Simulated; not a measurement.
# SiH2Br2: inputs that go wrong

3 inputs were typed for SiH2Br2. Each is run as it stands; the log then has to tell whether the result can be used.

Program: an electronic-structure code, Gaussian basis. Level of theory: the settings change from run to run. These are calculated values, not measurements.

## (1) The molecule

An earlier PBE0-D4 in a triple-zeta def2 set relaxation fixed the geometry.

SMILES `Br[SiH2]Br`, 5 atoms, charge 0, spin multiplicity 1.

Atoms are counted from 1 here; the program's logs count them from 0.

Bond lengths: Br1–Si2 2.207 Å, Si2–Br3 2.207 Å, Si2–H4 1.476 Å, Si2–H5 1.476 Å. Angles: Br1–Si2–Br3 110.8°, Br1–Si2–H4 108.4°, Br1–Si2–H5 108.4°, Br3–Si2–H4 108.4°, Br3–Si2–H5 108.4°, H4–Si2–H5 112.5°.

## (2) Attempt 1

in.yaml reads:

```yaml
crystal:
  periodic: [false, false, false]
  atoms:
    - {symbol: Br, position_ang: [-1.662712, -1.254257, 0.353899]}
    - {symbol: Si, position_ang: [0.168111, -0.061049, 0.046393]}
    - {symbol: Br, position_ang: [-0.285707, 1.799342, -1.050281]}
    - {symbol: H, position_ang: [1.113637, -0.857734, -0.759899]}
    - {symbol: H, position_ang: [0.716571, 0.299998, 1.368388]}
basis:
  gaussian: {orbitals: ANO-RCC-VTZP}
magnetization: {spin_polarized: true, initial_magnetization: 1}
hamiltonian: {xc: {name: HF}}
output: {forces: true}
```

Run with:

```console
> dft run in.yaml --threads 4 --pin off --events-out ev --progress --plain --max-ram 10444MiB
```

What it wrote:

```text
Error: a molecule whose nuclei and cores have a total charge of 86 cannot have a net charge of 0 together with 1 unpaired electrons
```

Wall time 0.05 s (4 threads of Arm Neoverse V1, shared host).

Diagnosis: The program refused the input. The number of unpaired electrons doesn't fit the electron count. To mend it, make charge and initial_magnetization agree: an even electron count takes an even number of unpaired electrons.

## (3) Attempt 2

in.yaml reads:

```yaml
crystal:
  periodic: [false, false, false]
  atoms:
    - {symbol: Br, position_ang: [-1.662712, -1.254257, 0.353899]}
    - {symbol: Si, position_ang: [0.168111, -0.061049, 0.046393]}
    - {symbol: Br, position_ang: [-0.285707, 1.799342, -1.050281]}
    - {symbol: H, position_ang: [1.113637, -0.857734, -0.759899]}
    - {symbol: H, position_ang: [0.716571, 0.299998, 1.368388]}
basis:
  gaussian: {orbitals: def2-TZVP}
magnetization: {spin_polarized: true, initial_magnetization: 4}
hamiltonian: {xc: {name: B3LYP}, dispersion: d3bjatm}
scf: {lower_state_search: off}
output: {forces: true}
```

Launched as before.

What it wrote, shortened:

```text
Functional definition: B3LYP
  name "B3LYP"
  cite "Stephens, Devlin, Chabalowski & Frisch, J. Phys. Chem. 98, 11623 (1994) doi:10.1021/j100096a001"
  cite "Becke, Phys. Rev. A 38, 3098 (1988) doi:10.1103/PhysRevA.38.3098"
  cite "Lee, Yang & Parr, Phys. Rev. B 37, 785 (1988) doi:10.1103/PhysRevB.37.785"
  cite "Vosko, Wilk & Nusair, Can. J. Phys. 58, 1200 (1980) doi:10.1139/p80-159"
[...]
974 factors; integrals over basis functions are off by at most 7.6e-4 eV
[...]
mean field -147994.83561172 eV, -5438.7098942282 hartree, gradient 5.0e-6 eV, S^2 6.006267; 0 other end points of the search recorded, 0 dependent functions left out
[...]
reference -147994.83583520 eV, -5438.7099024409 hartree; 45, 41 occupied and 100, 104 virtual orbitals, 974 factors
Total energy: -147995.11290583 eV, -5438.7200845988 hartree
Atom 0 at    -1.662712    -1.254257     0.353899 Å, force    -4.284435    -2.779832     0.712829 eV/Å
Atom 1 at     0.168111    -0.061049     0.046393 Å, force     4.485530    -1.495049     1.650116 eV/Å
Atom 2 at    -0.285707     1.799342    -1.050281 Å, force    -1.522640     5.238982    -3.133947 eV/Å
Atom 3 at     1.113637    -0.857734    -0.759899 Å, force     0.718772    -0.651161     0.074620 eV/Å
Atom 4 at     0.716571     0.299998     1.368388 Å, force     0.602772    -0.312939     0.696381 eV/Å
Dipole moment:    -0.215995     0.156046    -0.125182 e Å
Checks for a lower state left out: stability, starts, cluster_reference, orbital_swaps, neighbouring_geometries, increment
```

Run time: 5.5 s. Hardware: 4 threads of Arm Neoverse V1, shared host; peak memory 0.48 GiB.

Diagnosis: It ended without an error, which proves nothing about the input. The spin is set far too high for this molecule. It asks for 4 unpaired electrons; the ground state has 0. Its energy belongs to an excited spin state, not the ground state. Cure: set initial_magnetization back to that of the ground state.

## (4) Attempt 3

in.yaml reads:

```yaml
crystal:
  periodic: [false, false, false]
  atoms:
    - {symbol: Br, position_ang: [-3.142072, -2.370204, 0.668773]}
    - {symbol: Si, position_ang: [0.317684, -0.115365, 0.087670]}
    - {symbol: Br, position_ang: [-0.539909, 3.400266, -1.984744]}
    - {symbol: H, position_ang: [2.104470, -1.620884, -1.436001]}
    - {symbol: H, position_ang: [1.354123, 0.566914, 2.585880]}
basis:
  gaussian: {orbitals: def2-SVPD}
hamiltonian: {xc: {name: SPW92}, pseudopotentials: {relativity: none}}
```

Same command.

What it wrote, shortened:

```text
Functional definition: SPW92
  name "SPW92"
  cite "Dirac, Proc. Camb. Phil. Soc. 26, 376 (1930) doi:10.1017/S0305004100016108"
  cite "Slater, Phys. Rev. 81, 385 (1951) doi:10.1103/PhysRev.81.385"
  cite "Perdew & Wang, Phys. Rev. B 45, 13244 (1992) doi:10.1103/PhysRevB.45.13244"
[...]
1234 factors; their error is unknown
[...]
mean field -147747.15667865 eV, -5429.6078613208 hartree, gradient 2.0e-6 eV, S^2 0.000000; 8 other end points of the search recorded, 0 dependent functions left out
reference -147747.15673920 eV, -5429.6078635460 hartree; 43, 43 occupied and 79, 79 virtual orbitals, 1234 factors
Total energy: -147747.15673920 eV, -5429.6078635460 hartree
```

It took 6.5 s on 4 threads of Arm Neoverse V1, shared host; peak memory 0.25 GiB.

**Diagnosis.** The run converged, but a converged run isn't a right one. The coordinates are in bohr but typed as ångström. The shortest distance is 2.79 Å (Si2–H5), against 1.48 Å in the relaxed molecule. Its energy is no property of the relaxed molecule. Fix: take the coordinates from the file in ångström.

## (5) Summary

```tsv
attempt	level	ended	cause	time
1	HF/ANO-RCC-VTZP	refused	the number of unpaired electrons doesn't fit the electron count	0.05 s
2	B3LYP/def2-TZVP	converged	the spin is set far too high for this molecule	5.5 s
3	SPW92/def2-SVPD	converged	the coordinates are in bohr but typed as ångström	6.5 s
```

1 refused, 2 converged. A refusal costs next to no computing time. The dangerous case is the input that converges on a wrong geometry, charge, spin, basis or grid: often only a look at the input shows it.
